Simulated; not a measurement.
# LaMg3 (Fm-3m): equation of state with a fit, by script

Where is the equilibrium volume of LaMg3 (Fm-3m), and how stiff is it? Aim: an equation of state with a fit, for LaMg3 (Fm-3m), run from a script.

All numbers are computed with an electronic-structure code through its Python package. Level of theory: DFT LDA, plane waves, PAW.

## Step 1: The system

Symmetry: Fm-3m, No. 225, cubic system. Conventional cell: a = 7.493 Å, b = 7.493 Å, c = 7.493 Å, α = 90.00°, β = 90.00°, γ = 90.00°. La (site symmetry m-3m) has 8 Mg at 3.24 Å in its first shell of neighbours. Around Mg (site symmetry m-3m) lie 8 Mg at 3.24 Å. Mg (site symmetry -43m) has 4 La at 3.24 Å and 4 Mg at 3.24 Å in its first shell of neighbours.

The script holds or builds the structure itself.

## Step 2: Script

run_eos.py

```python
import dft
import numpy as np
from pymatgen.analysis.eos import EOS

VECTORS = np.array([
    [0.0, 3.7465, 3.7465],
    [3.7465, 0.0, 3.7465],
    [3.7465, 3.7465, 0.0],
])
SITES = [
    ("La", (0.0, 0.0, 0.0)),
    ("Mg", (0.5, 0.5, 0.5)),
    ("Mg", (0.25, 0.25, 0.25)),
    ("Mg", (0.75, 0.75, 0.75)),
]


def make_crystal(cell):
    crystal = dft.Crystal(lattice=dft.Lattice.of(cell))
    for symbol, position in SITES:
        crystal = crystal.atom(symbol, position)
    return crystal


def main() -> None:
    volumes, energies = [], []
    for scale in np.linspace(0.88, 1.12, 7):
        cell = VECTORS * scale ** (1 / 3)
        setup = (
            make_crystal(cell).calculation()
            .functional("lda")
            .basis(320)
            .occupations(dft.OccupationsMethod.COLD, width=100 * dft.meV)
            .scf(max_iterations=200, algorithm="direct_min")
            .kpoints(6, 6, 6)
        )
        r = setup.run(threads=1, pin="off").report
        volumes.append(abs(np.linalg.det(cell)) / len(SITES))
        energies.append(r["free_energy_ev"] / len(SITES))
        print(f"V = {volumes[-1]:8.4f} A^3/atom  F = {energies[-1]:.5f} eV/atom")

    for form in ["murnaghan", "pourier_tarantola"]:
        fit = EOS(eos_name=form).fit(volumes, energies)
        print(f"{form:18s} V0 {fit.v0:8.4f} A^3/atom  B0 {fit.b0_GPa:7.1f} GPa  B1 {fit.b1:5.2f}")


if __name__ == "__main__":
    main()
```

## Step 3: What the engine is handed

The package turns the script's settings into the engine's input (first run):

```yaml
crystal:
  lattice:
    - [0.0, 3.590210898897144, 3.590210898897144]
    - [3.590210898897144, 0.0, 3.590210898897144]
    - [3.590210898897144, 3.590210898897144, 0.0]
  atoms:
    - { symbol: La, position: [0.0, 0.0, 0.0] }
    - { symbol: Mg, position: [0.5, 0.5, 0.5] }
    - { symbol: Mg, position: [0.25, 0.25, 0.25] }
    - { symbol: Mg, position: [0.75, 0.75, 0.75] }
basis:
  ecutwfc: 320.0
kpoints:
  mp_grid:
    grid: [6, 6, 6]
hamiltonian:
  xc: lda
scf:
  max_iter: 200
  algorithm: direct_min
  occupations:
    method: cold
    width: 0.1
```

## Step 4: Running it

The run is started by

```console
$ python run_eos.py
```

The log of the run:

```text
DeckWarning: basis.ecutwfc = 320 eV is below the records' recommended 420 eV, and the density's cutoff is lower with it unless basis.ecutrho_ratio is high enough to keep the records' density cutoff: compare with a run at a higher cutoff
V =  23.1382 A^3/atom  F = -2945.34713 eV/atom
V =  24.1900 A^3/atom  F = -2945.35944 eV/atom
V =  25.2417 A^3/atom  F = -2945.35867 eV/atom
V =  26.2934 A^3/atom  F = -2945.34720 eV/atom
V =  27.3452 A^3/atom  F = -2945.32670 eV/atom
V =  28.3969 A^3/atom  F = -2945.29957 eV/atom
V =  29.4486 A^3/atom  F = -2945.26640 eV/atom
murnaghan          V0  24.6288 A^3/atom  B0    43.0 GPa  B1  4.13
pourier_tarantola  V0  24.6359 A^3/atom  B0    42.9 GPa  B1  3.75
```

(Warnings from the package without file and line.)

Run time: 61 s. Hardware: 1 thread of Arm Neoverse V1, shared host; peak memory 0.45 GiB.

## Step 5: Inputs of later runs

The engine's inputs for some of the other runs:

Run 4, against run 1:

```diff
@@ -3,3 +3,3 @@
-    - [0.0, 3.590210898897144, 3.590210898897144]
-    - [3.590210898897144, 0.0, 3.590210898897144]
-    - [3.590210898897144, 3.590210898897144, 0.0]
+    - [0.0, 3.7465, 3.7465]
+    - [3.7465, 0.0, 3.7465]
+    - [3.7465, 3.7465, 0.0]
```

Run 6, against run 1:

```diff
@@ -3,3 +3,3 @@
-    - [0.0, 3.590210898897144, 3.590210898897144]
-    - [3.590210898897144, 0.0, 3.590210898897144]
-    - [3.590210898897144, 3.590210898897144, 0.0]
+    - [0.0, 3.843854930534547, 3.843854930534547]
+    - [3.843854930534547, 0.0, 3.843854930534547]
+    - [3.843854930534547, 3.843854930534547, 0.0]
```

Run 7, against run 1:

```diff
@@ -3,3 +3,3 @@
-    - [0.0, 3.590210898897144, 3.590210898897144]
-    - [3.590210898897144, 0.0, 3.590210898897144]
-    - [3.590210898897144, 3.590210898897144, 0.0]
+    - [0.0, 3.8907358305170323, 3.8907358305170323]
+    - [3.8907358305170323, 0.0, 3.8907358305170323]
+    - [3.8907358305170323, 3.8907358305170323, 0.0]
```

## Step 6: Run by run

The 7 runs, in the order started:

```tsv
run	volume (Å³/atom)	energy from run 2 (meV/atom)	SCF cycles	CPU time (s)
1	23.138	12.30	9	8.5
2	24.190	0.00	8	7.9
3	25.242	0.76	6	6.3
4	26.293	12.23	7	8.7
5	27.345	32.74	8	9.1
6	28.397	59.87	8	8.6
7	29.449	93.03	8	9.4
```

Energies are free energies F = E - TS of the smeared occupations. 

## Step 7: Summary of results

| quantity | value |
| --- | --- |
| runs compared | 7 |
| range of energy | 93.03 meV/atom |
| lowest point, volume (Å³/atom) | 24.190 |

Runs 1, 2, 3, 4, 5, 6, 7: each has a cutoff under the recommended one, so what rests on them isn't a property of the system. A third-order Birch-Murnaghan fit through the 7 points (the script's own form differs a little) has its minimum at 24.63 Å³ an atom, 6.3 % below the typed cell, with a bulk modulus of 43 GPa. From that minimum the energy rises by 13.5 meV an atom on the compressed side and 94.2 meV on the expanded side. The window is off centre, so dB/dP is rough. Caveats:
- The cutoff lies under the one recommended for these potentials.
- Under the recommended cutoff a pressure can be off by several GPa, even in sign.
- The mesh is modest for a metal, so energies can be off by several to tens of meV an atom and pressures by half a GPa or more; differences at equal mesh fare better.
